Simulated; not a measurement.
AgPt2, 6 atoms in the cell. The cell holds a slab with vacuum, 6 atoms: a = 2.770 Å, b = 2.770 Å, c = 26.749 Å, α = 90.00°, β = 90.00°, γ = 120.00°.  The cell isn't the ideal one: the (0 0 1) slab of AgPt4, cut from the database cell, not relaxed.

```yaml
Program: an electronic-structure code
Task: electrostatic potential
Functional: PBE
Potentials_or_basis: built-in PAW
Cutoff: "420 eV (not typed: the program's choice for these potentials)"
k_mesh: 11 × 11 × 1
Occupations: fermi-dirac, width 0.05 eV
Spin: no spin polarisation
Boundary_along_the_surface_normal: images
Miller: "[0, 0, 1]"
Bulk_formula: AgPt4
```

Potentials or basis: built-in PAW.

Command:

```console
$ dft run input.yaml --threads 4 --pin off --max-ram 11264MiB --backend cpu --events-out ev --progress --plain --runs-dir out
```

Hardware: 4 threads of Arm Neoverse V2 (shared host).

Question: Estimate the wall time of this run.

Answer: It took 3.8 s on 4 threads of Arm Neoverse V2, on a shared host, peak memory 0.63 GiB. Counts: scf iterations 9, plane waves 3485, k points 16, bands 66.
